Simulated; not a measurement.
# AsP: varying the input

The task: vary one input for AsP at random, run each variation, and where one fails, undo its changes one group at a time.

Method: DFT PBE, scalar-relativistic, plane waves, PAW for the reference; the trials change it, as their inputs show.

4 further runs of the same task are left out: 2 that didn't finish, 2 set aside as unsound or not needed.

## Step 1: The structure to begin with

The structure is trigonal, space group R3m (No. 160). The conventional cell has a = 3.685 Å, b = 3.685 Å, c = 9.979 Å, α = 90.00°, β = 90.00°, γ = 120.00°. P (site symmetry 3m) has 3 As at 2.45 Å as nearest neighbours. Around As (site symmetry 3m) lie 3 P at 2.45 Å.

Structure file:

```cif
data_structure
_symmetry_space_group_name_H-M 'P 1'
_symmetry_Int_Tables_number 1
_cell_length_a 3.9486
_cell_length_b 3.9486
_cell_length_c 3.9486
_cell_angle_alpha 55.635
_cell_angle_beta 55.635
_cell_angle_gamma 55.635
_cell_volume 39.12
loop_
_atom_site_label
_atom_site_type_symbol
_atom_site_fract_x
_atom_site_fract_y
_atom_site_fract_z
_atom_site_occupancy
P1 P 0.77252 0.77252 0.77252 1
As1 As 0.22748 0.22748 0.22748 1
```

The structure comes from the Materials Project (structure only); it is used as listed.

## Step 2: The reference input

input.yaml

```yaml
crystal:
  lattice:
    - [1.8426322155, 1.0638442056, 3.3262746275]
    - [-1.8426322155, 1.0638442056, 3.3262746275]
    - [0.0, -2.1276884113, 3.3262746275]
  atoms:
    - { symbol: P, position: [0.772523, 0.772523, 0.772523] }
    - { symbol: As, position: [0.227477, 0.227477, 0.227477] }
basis:
  ecutwfc: 420
kpoints:
  mp_grid: { grid: [6, 6, 6] }
hamiltonian:
  xc: pbe
scf:
  occupations: { method: gaussian, width: 0.1 }
output:
  forces: true
  stress: true
  eigenvalues: true
```

Its results, from an earlier run: -2805.8601 eV/atom at zero smearing, pressure -0.31 GPa, largest force 0.151 eV/Å, no gap on the mesh, in 6 SCF cycles and 5.9 s.

Settings here are deliberately varied, not converged. Energies are extrapolated to zero smearing. Many trials also carry a cap on SCF cycles, which stays when other changes are undone.

## Step 3: Trial 1

Edit input.yaml of step 2 so:

```diff
@@ -13,3 +13,3 @@
 hamiltonian:
-  xc: pbe
+  xc: pbesol
 scf:
```

Command:

```console
> dft run input.yaml --threads 1 --pin off --max-ram 1331MiB --backend cpu --events-out ev --progress --plain --runs-dir out
```

The log of the run (excerpt; [...] marks lines left out):

```text
Warning: RAYON_NUM_THREADS=1 ignored (pool sized by the plan → 1); use --threads N
[...]
Pseudopotentials: kind: paw
Pseudopotential: P, paw, valence charge 5, recommended cutoff 420 eV (normal), P.paw
Pseudopotential: As, paw, valence charge 15, recommended cutoff 420 eV (normal), As.paw
Functional definition: PBEsol
[...]
Crystal: 2 atoms, lattice volume = 39.122 Å³
Basis set: ecut = 420 eV, 773 PW (Γ), exchange–correlation on 54×54×54 points (8 copies of the dense FFT grid, shifted against one another)
Bands: 14, of which v1, the nominal top of the filled ones, is band 10 counted from 1 (9 counted from 0)
Symmetry: 6 space group operations
Space group: R3m (ITA 160), of the structure as read, at distance tolerance 3.4e-5 Å
k-points: 32 of 216 (time reversal used)
[...]
SCF iter   1: F=—  HF=-5553.010120 eV  |F-HF|=—  |Δ(HF+E_count)|=         —  Δρ=3.66e-3  dr2=7.68e-3  ethr=1.77e-3  ⟨swp⟩=5.9  Hψ=2654  notcnv=0
[...]
SCF iter   6: F=-5553.007292 eV  HF=-5553.007292 eV  |F-HF|=6.42e-10  |Δ(HF+E_count)|=   1.04e-7  Δρ=2.13e-6  dr2=1.46e-9  ethr=3.66e-10  ⟨swp⟩=4.2  Hψ=2226  notcnv=0
[...]
SCF converged after 6 iterations
Free energy (F): -5553.007292 eV
[...]
E sigma→0 (E₀):  -5553.006453 eV
Entropy (-TS):   -0.001678 eV (-0.839 meV/atom)
Fermi energy:    9.897152 eV
[...]
--- Forces (eV/Å), atoms counted from 1 ---
  atom   1  P      0.00000000    -0.00000000     0.15623767
  atom   2  As     0.00000000     0.00000000    -0.15623956
[...]
--- Stress (GPa, compression-positive) ---
       -3.851309       0.000000      -0.000000
        0.000000      -3.851309      -0.000000
       -0.000000      -0.000000      -3.225528
  P = ⅓ Tr σ = -3.6427 GPa (-36.427 kbar)
--- Band table (eV; the first three rows and the last of 32) ---
  k-point 0: bands = ["-26.6734", "-26.6734", "-26.6461", "-26.6461", "-26.6367", "-5.4460", "4.8657", "7.2674", "7.4660", "7.4660", "11.4067", "12.6392", "12.6393", "16.0255"]
[...]
```

It took 4.8 s on 1 thread of an x86-64 CPU, shared host; peak memory 0.32 GiB.

The run converges in 6 SCF iterations on 32 irreducible k-points: pressure -3.64 GPa, largest force 0.156 eV/Å, no gap on the mesh.

## Step 4: Trial 2

Edit input.yaml of step 2 so:

```diff
@@ -10,2 +10,4 @@
   ecutwfc: 420
+  ecutrho_ratio: 6
+  precision: f64
 kpoints:
@@ -15,3 +17,4 @@
 scf:
-  occupations: { method: gaussian, width: 0.1 }
+  occupations: { method: fixed }
+  max_iter: 60
 output:
@@ -20 +23,5 @@
   eigenvalues: true
+relax:
+  adjacent_minimum: "off"
+  f_tol: 0.02
+elastic: {}
```

Command:

```console
> dft run input.yaml --threads 1 --pin off --max-ram 1331MiB --backend cpu --events-out ev --progress --plain --runs-dir out
```

The log of the run:

```text
Error: YAML parse error: relax, elastic: an input makes one kind of run: give each of these sections an input of its own (the manual's quickstart, § A run on a saved structure, says how one follows another)
```

Wall time 0.06 s (1 thread, shared host); peak memory 0.05 GiB.

The program refuses the input.

## Step 5: Trial 2, with the task set back

Edit input.yaml of step 4 so:

```diff
@@ -23,5 +23 @@
   eigenvalues: true
-relax:
-  adjacent_minimum: "off"
-  f_tol: 0.02
-elastic: {}
```

Command:

```console
> dft run input.yaml --threads 1 --pin off --max-ram 1331MiB --backend cpu --events-out ev --progress --plain --runs-dir out
```

The log of the run (excerpt; [...] marks lines left out):

```text
Warning: RAYON_NUM_THREADS=1 ignored (pool sized by the plan → 1); use --threads N
[...]
Pseudopotentials: kind: paw
Pseudopotential: P, paw, valence charge 5, recommended cutoff 420 eV (normal), P.paw
Pseudopotential: As, paw, valence charge 15, recommended cutoff 420 eV (normal), As.paw
Functional definition: PBE
[...]
Crystal: 2 atoms, lattice volume = 39.122 Å³
Basis set: ecut = 420 eV, 773 PW (Γ), exchange–correlation on 72×72×72 points (8 copies of the dense FFT grid, shifted against one another)
Bands: 14, of which v1, the nominal top of the filled ones, is band 10 counted from 1 (9 counted from 0)
Symmetry: 6 space group operations
Space group: R3m (ITA 160), of the structure as read, at distance tolerance 3.4e-5 Å
k-points: 32 of 216 (time reversal used)
[...]
SCF iter   1: F=—  HF=-5611.710258 eV  |F-HF|=—  |Δ(HF+E_count)|=         —  Δρ=1.77e-3  dr2=9.78e-4  ethr=1.77e-3  ⟨swp⟩=4.9  Hψ=2258  notcnv=0  defer=58
[...]
SCF iter   6: F=-5611.709676 eV  HF=-5611.709676 eV  |F-HF|=3.69e-8  |Δ(HF+E_count)|=   1.71e-7  Δρ=1.01e-5  dr2=2.01e-8  ethr=5.00e-10  ⟨swp⟩=9.2  Hψ=2578  notcnv=0
[...]
SCF converged after 6 iterations
Free energy (F): -5611.709676 eV
[...]
E sigma→0 (E₀):  -5611.709676 eV
Fermi energy:    10.013355 eV
[...]
--- Forces (eV/Å), atoms counted from 1 ---
  atom   1  P      0.00000000    -0.00000000     0.14140651
  atom   2  As     0.00000000     0.00000000    -0.14140671
[...]
--- Stress (GPa, compression-positive) ---
       -0.229062       0.000000      -0.000000
        0.000000      -0.229062      -0.000000
       -0.000000      -0.000000       0.508486
  P = ⅓ Tr σ = 0.0168 GPa (0.168 kbar)
--- Band table (eV; the first three rows and the last of 32) ---
  k-point 0: bands = ["-26.5800", "-26.5800", "-26.5538", "-26.5538", "-26.5449", "-5.3310", "4.9570", "7.3761", "7.5571", "7.5571", "11.5446", "12.7590", "12.7590", "16.1916"]
[...]
```

Run time: 7.9 s. Hardware: 1 thread of an x86-64 CPU, shared host; peak memory 0.34 GiB.

The run converges in 6 SCF iterations on 32 irreducible k-points: energy 5.24 meV per atom above the reference, pressure 0.02 GPa, largest force 0.141 eV/Å, no gap on the mesh. It warns that bands overlap at the filling.

## Step 6: Trial 3

Edit input.yaml of step 2 so:

```diff
@@ -13,5 +13,7 @@
 hamiltonian:
-  xc: pbe
+  xc: blyp
 scf:
-  occupations: { method: gaussian, width: 0.1 }
+  occupations: { method: methfessel_paxton, width: 0.015 }
+  max_iter: 15
+  convergence: { dr2_threshold: "1e-23 eV" }
 output:
```

Command:

```console
> dft run input.yaml --threads 1 --pin off --max-ram 1331MiB --backend cpu --events-out ev --progress --plain --runs-dir out
```

The log of the run:

```text
Warning: RAYON_NUM_THREADS=1 ignored (pool sized by the plan → 1); use --threads N
Engine: dft, x86_64-unknown-linux-gnu
Pseudopotentials: kind: paw
Pseudopotential: P, paw, valence charge 5, recommended cutoff 420 eV (normal), P.paw
Pseudopotential: As, paw, valence charge 15, recommended cutoff 420 eV (normal), As.paw
Functional definition: BLYP
  parameter beta = 0.0042
  parameter a = 0.04918
  parameter b = 0.132
  parameter c = 0.2533
  parameter d = 0.349
  exchange = b88_x(beta = beta)
  correlation = lyp_c(a = a, b = b, c = c, d = d)
Crystal: 2 atoms, lattice volume = 39.122 Å³
Basis set: ecut = 420 eV, 773 PW (Γ), exchange–correlation on 54×54×54 points (8 copies of the dense FFT grid, shifted against one another)
Bands: 14, of which v1, the nominal top of the filled ones, is band 10 counted from 1 (9 counted from 0)
Symmetry: 6 space group operations
Space group: R3m (ITA 160), of the structure as read, at distance tolerance 3.4e-5 Å
k-points: 32 of 216 (time reversal used)
Non-local potential: P, projectors of the file, l = 0: 2, l = 1: 2, l = 2: 2
Non-local potential: As, projectors of the file, l = 0: 2, l = 1: 2, l = 2: 3, l = 3: 1
PAW form: soft (Blöchl's): semilocal exchange-correlation on the pseudo side does not see the compensation charge
PAW frozen core: P, regenerated for the run's functional, and the local potential with it (the file was generated under x = pbe(κ = 0.804, μ = 0.2195149727645171), c = pbe(β = 0.06672455060314922))
PAW frozen core: As, regenerated for the run's functional, and the local potential with it (the file was generated under x = pbe(κ = 0.804, μ = 0.2195149727645171), c = pbe(β = 0.06672455060314922))
PAW one-centre angular grid: P, 110 points (default); XC on 64 Gauss nodes
PAW one-centre angular grid: As, 590 points (default); XC on 64 Gauss nodes
Initial density: superposition of atomic densities (neutral atoms: chi_scale 0, normalization atom), corrected by the library's trained network
Initial wavefunctions: pseudopotential atomic-orbital guess
Functional: x = b88, c = lyp
SCF iter   1: F=—  HF=-5626.177847 eV  |F-HF|=—  |Δ(HF+E_count)|=         —  Δρ=8.86e-3  dr2=3.63e-2  ethr=1.77e-3  ⟨swp⟩=6.2  Hψ=2838  notcnv=0
preconditioner: auto → none  [insulator: Δε(μ)=0.190 eV  Ē_g=10.322 eV  σ=0.015 eV  W_gap=0.50  n_scr=14 (ndim 8)  ℏωp=18.8 eV  f_vac=0.000  D(μ)=3.13/eV (n_scr^D=34)  ε∞_Penn≈4.3]
SCF iter   2: F=—  HF=-5626.162930 eV  |F-HF|=—  |Δ(HF+E_count)|=   1.49e-2  S|Δr|=    0.00e0  Δρ=3.24e-3  dr2=4.30e-3  ethr=1.81e-4  ⟨swp⟩=2.8  Hψ=957  notcnv=0
SCF iter   3: F=—  HF=-5626.161102 eV  |F-HF|=—  |Δ(HF+E_count)|=   1.83e-3  S|Δr|=    0.00e0  Δρ=2.95e-4  dr2=3.95e-5  ethr=2.15e-5  ⟨swp⟩=3.9  Hψ=982  notcnv=0
SCF iter   4: F=—  HF=-5626.161053 eV  |F-HF|=—  |Δ(HF+E_count)|=   4.91e-5  S|Δr|=    0.00e0  Δρ=1.36e-4  dr2=4.76e-6  ethr=1.98e-7  ⟨swp⟩=2.0  Hψ=769  notcnv=0
SCF iter   5: F=—  HF=-5626.161059 eV  |F-HF|=—  |Δ(HF+E_count)|=   6.12e-6  S|Δr|=    0.00e0  Δρ=2.67e-5  dr2=2.15e-7  ethr=2.38e-8  ⟨swp⟩=3.0  Hψ=775  notcnv=0
SCF iter   6: F=—  HF=-5626.161058 eV  |F-HF|=—  |Δ(HF+E_count)|=   1.01e-6  S|Δr|=    0.00e0  Δρ=4.13e-6  dr2=7.96e-9  ethr=1.08e-9  ⟨swp⟩=2.5  Hψ=824  notcnv=0
SCF iter   7: F=—  HF=-5626.161058 eV  |F-HF|=—  |Δ(HF+E_count)|=   1.45e-9  S|Δr|=    0.00e0  Δρ=1.50e-6  dr2=1.03e-9  ethr=3.98e-11  ⟨swp⟩=3.0  Hψ=864  notcnv=0
SCF iter   8: F=—  HF=-5626.161058 eV  |F-HF|=—  |Δ(HF+E_count)|=  1.68e-10  S|Δr|=    0.00e0  Δρ=2.15e-7  dr2=2.63e-11  ethr=5.14e-12  ⟨swp⟩=2.0  Hψ=781  notcnv=0
SCF iter   9: F=—  HF=-5626.161058 eV  |F-HF|=—  |Δ(HF+E_count)|=  9.09e-12  S|Δr|=    0.00e0  Δρ=7.93e-8  dr2=3.20e-12  ethr=1.31e-13 (applied; sched 1.00e-12)  ⟨swp⟩=2.0  Hψ=797  notcnv=0
SCF iter  10: F=—  HF=-5626.161058 eV  |F-HF|=—  |Δ(HF+E_count)|=  9.09e-13  S|Δr|=    0.00e0  Δρ=1.48e-8  dr2=5.38e-14  ethr=1.60e-14 (applied; sched 1.00e-12)  ⟨swp⟩=2.3  Hψ=714  notcnv=0
SCF iter  11: F=—  HF=-5626.161058 eV  |F-HF|=—  |Δ(HF+E_count)|=  9.09e-13  S|Δr|=    0.00e0  Δρ=2.27e-9  dr2=1.99e-15  ethr=2.69e-16 (applied; sched 1.00e-12)  ⟨swp⟩=2.8  Hψ=755  notcnv=0
SCF iter  12: F=—  HF=-5626.161058 eV  |F-HF|=—  |Δ(HF+E_count)|=  1.82e-12  S|Δr|=    0.00e0  Δρ=2.19e-10  dr2=8.90e-18  ethr=9.97e-18 (applied; sched 1.00e-12)  ⟨swp⟩=2.0  Hψ=626  notcnv=0
SCF iter  13: F=—  HF=-5626.161058 eV  |F-HF|=—  |Δ(HF+E_count)|=    0.00e0  S|Δr|=    0.00e0  Δρ=2.95e-11  dr2=3.58e-19  ethr=1.00e-12  ⟨swp⟩=1.0  Hψ=1042  notcnv=0
SCF iter  14: F=—  HF=-5626.161058 eV  |F-HF|=—  |Δ(HF+E_count)|=  2.73e-12  S|Δr|=    0.00e0  Δρ=7.44e-12  dr2=2.55e-20  ethr=1.00e-12  ⟨swp⟩=1.0  Hψ=1024  notcnv=0
SCF iter  15: F=—  HF=-5626.161058 eV  |F-HF|=—  |Δ(HF+E_count)|=  9.09e-13  S|Δr|=    0.00e0  Δρ=3.89e-12  dr2=2.67e-21  ethr=1.00e-12  ⟨swp⟩=1.0  Hψ=1025  notcnv=0
Error: did not converge after 15 iterations: dr2 = 2.67e-21 (threshold 1.00e-23), under the density mixer `msr1`, which `scf.mixing.algorithm: auto` chose by the deck's other keys (type `scf.mixing.algorithm: msr1` to keep it); raise `scf.max_iter`, which need not help a stalled SCF, or adjust the mixing (`scf.mixing`) or, under a smearing, its width (`scf.occupations.width`, in either direction: another width is another result); this SCF holds its density and magnetisation to the symmetry operations that it keeps, and cannot end on a state that breaks one of them: if the state sought breaks one, re-run with `crystal.symmetry.detect: false`, without `crystal.symmetry.time_reversal: true`, on a non-collinear deck whose state breaks time reversal, with `crystal.symmetry.time_reversal: false` beside it (there exact exchange or a DFT+U term alone can polarise the run; a magnetic state wants starting moments), where the deck allows it (that run may end on another state, and need not converge either); this run sums exchange and correlation on more points than the dense box has (`basis.xc_grid`), where a deck that converges on the dense box may not converge: try another level (where the key is left out runs that use forces, runs that use the stress, dielectric runs by a finite field, finite-displacement phonons, runs of phonons.displacement_patterns under a GGA or a meta-GGA, phonons by method: dfpt, dielectric runs by the response, runs on support functions, runs on PAW files under a meta-GGA or a hybrid on one, runs at kind: all_electron or under a hybrid on a GGA, runs under a text's formulas of a gradient, and runs on PAW files that evaluate rPW86 or Becke's exchange or LYP's correlation can take a finer level, which can go by the root key accuracy; a number is taken as typed), or, where it is served, `1`, the dense box, on which forces and the stress change with where the atoms sit on the grid; a lower level also moves a field's Born charges, by the response (dielectric, § Limitations, in the input reference) or by a finite field; under a meta-GGA, try another mixer (`scf.mixing.algorithm: anderson` or `broyden`); mind that the stability of the state on which such a run converges can go unchecked at the default of `scf.lower_state_search`; see `basis.xc_grid`, Limitations — the other mixer that `auto` picks from is left to try (`scf.mixing.algorithm: broyden`); it can need more iterations, either can converge an SCF that the other leaves open, and the two can end on different states; the input reference at `scf.mixing.algorithm` says more, and from which start to try it
```

It took 8.2 s on 1 thread of an x86-64 CPU, shared host; peak memory 0.29 GiB.

The run stops unconverged after 15 SCF iterations.

## Step 7: Trial 3, with the SCF limits set back

Edit input.yaml of step 6 so:

```diff
@@ -16,4 +16,3 @@
   occupations: { method: methfessel_paxton, width: 0.015 }
-  max_iter: 15
-  convergence: { dr2_threshold: "1e-23 eV" }
+  max_iter: 54
 output:
```

Command:

```console
> dft run input.yaml --threads 1 --pin off --max-ram 1331MiB --backend cpu --events-out ev --progress --plain --runs-dir out
```

The log of the run (excerpt; [...] marks lines left out):

```text
[...]
SCF converged after 6 iterations
Stability not checked: this state was not tested for a lower state beside it, because cold or Methfessel-Paxton smearing, or corrected tetrahedra, fill the levels in a way that the test cannot read (fill_not_monotonic; see scf.lower_state_search)
Free energy (F): -5626.161058 eV
[...]
E sigma→0 (E₀):  -5626.161029 eV
Entropy (-TS):   -0.000118 eV (-0.059 meV/atom)
Fermi energy:    10.365626 eV
[...]
--- Forces (eV/Å), atoms counted from 1 ---
  atom   1  P      0.00000000    -0.00000000     0.17931679
  atom   2  As     0.00000000     0.00000000    -0.17931491
[...]
--- Stress (GPa, compression-positive) ---
        5.371612       0.000000      -0.000000
        0.000000       5.371612      -0.000000
       -0.000000      -0.000000       6.481299
  P = ⅓ Tr σ = 5.7415 GPa (57.415 kbar)
--- Band table (eV; the first three rows and the last of 32) ---
  k-point 0: bands = ["-26.1843", "-26.1843", "-26.1539", "-26.1539", "-26.1427", "-4.8988", "5.1806", "7.7915", "7.9483", "7.9483", "12.0139", "13.1713", "13.1713", "16.7973"]
[...]
```

It took 5.6 s on 1 thread of an x86-64 CPU, shared host; peak memory 0.32 GiB.

The run converges in 6 SCF iterations on 32 irreducible k-points: pressure 5.74 GPa, largest force 0.179 eV/Å, no gap on the mesh. Forces of this functional on these PAW sets can be off by 10 %.

## Step 8: Trial 4

Edit input.yaml of step 2 so:

```diff
@@ -9,5 +9,5 @@
 basis:
-  ecutwfc: 420
+  ecutwfc: "17 Ry"
 kpoints:
-  mp_grid: { grid: [6, 6, 6] }
+  mp_grid: { grid: [7, 7, 1] }
 hamiltonian:
@@ -16,2 +16,5 @@
   occupations: { method: gaussian, width: 0.1 }
+  mixing: { preconditioner: kerker_dos }
+  initial_density: { chi_scale: 0, normalization: atom }
+  max_iter: 89
 output:
@@ -20 +23,2 @@
   eigenvalues: true
+  dos: { method: smearing }
```

Command:

```console
> dft run input.yaml --threads 1 --pin off --max-ram 1331MiB --backend cpu --events-out ev --progress --plain --runs-dir out
```

The log of the run (excerpt; [...] marks lines left out):

```text
Warning: basis.ecutwfc = 231.296783090898 eV is below the records' recommended 420 eV, and the density's cutoff is lower with it unless basis.ecutrho_ratio is high enough to keep the records' density cutoff: compare with a run at a higher cutoff
Warning: crystal.symmetry: narrowed to the stabiliser of the k-point mesh — unitary ops 6 → 2; excluded 4 operations that carry a point of the 7×7×1 mesh (shift [0, 0, 0]) off the mesh (the run samples exactly the mesh kpoints.mp_grid names, as under crystal.symmetry.detect: false, and [...]
Warning: RAYON_NUM_THREADS=1 ignored (pool sized by the plan → 1); use --threads N
[...]
Pseudopotentials: kind: paw
Pseudopotential: P, paw, valence charge 5, recommended cutoff 420 eV (normal), P.paw
Pseudopotential: As, paw, valence charge 15, recommended cutoff 420 eV (normal), As.paw
Functional definition: PBE
[...]
Crystal: 2 atoms, lattice volume = 39.122 Å³
Basis set: ecut = 231.296783090898 eV, 309 PW (Γ), exchange–correlation on 40×40×40 points (8 copies of the dense FFT grid, shifted against one another)
Bands: 14, of which v1, the nominal top of the filled ones, is band 10 counted from 1 (9 counted from 0)
Symmetry: 2 space group operations
k-points: 16 of 49 (time reversal used)
[...]
SCF iter   1: F=—  HF=-5608.017464 eV  |F-HF|=—  |Δ(HF+E_count)|=         —  Δρ=3.60e-2  dr2=4.48e-1  ethr=3.10e-3  ⟨swp⟩=5.0  Hψ=1159  notcnv=0
[...]
SCF iter   7: F=-5607.747364 eV  HF=-5607.747364 eV  |F-HF|=7.94e-8  |Δ(HF+E_count)|=   3.90e-7  Δρ=1.22e-5  dr2=4.06e-8  ethr=5.00e-10  ⟨swp⟩=7.0  Hψ=1068  notcnv=0
[...]
SCF converged after 7 iterations
Free energy (F): -5607.747364 eV
[...]
E sigma→0 (E₀):  -5607.747364 eV
Fermi energy:    9.691131 eV
[...]
--- Forces (eV/Å), atoms counted from 1 ---
  atom   1  P      0.00000000    -0.47526538     0.81422094
  atom   2  As     0.00000000     0.47527304    -0.81422755
[...]
--- Stress (GPa, compression-positive) ---
      -11.901720      -0.000000       0.000000
       -0.000000      11.530306     -21.286882
        0.000000     -21.286883      36.899986
  P = ⅓ Tr σ = 12.1762 GPa (121.762 kbar)
--- Band table (eV; the first three rows and the last of 16) ---
  k-point 0: bands = ["-28.0937", "-28.0892", "-28.0117", "-28.0079", "-27.9954", "-5.2444", "5.1195", "7.4526", "7.5893", "7.6381", "11.6069", "12.7971", "12.8231", "16.3305"]
[...]
```

Run time: 3.4 s. Hardware: 1 thread of an x86-64 CPU, shared host; peak memory 0.26 GiB.

It warns that the cutoff lies under the recommended one; that the mesh lowers the symmetry.

(Part 1 of 2 ends here.)
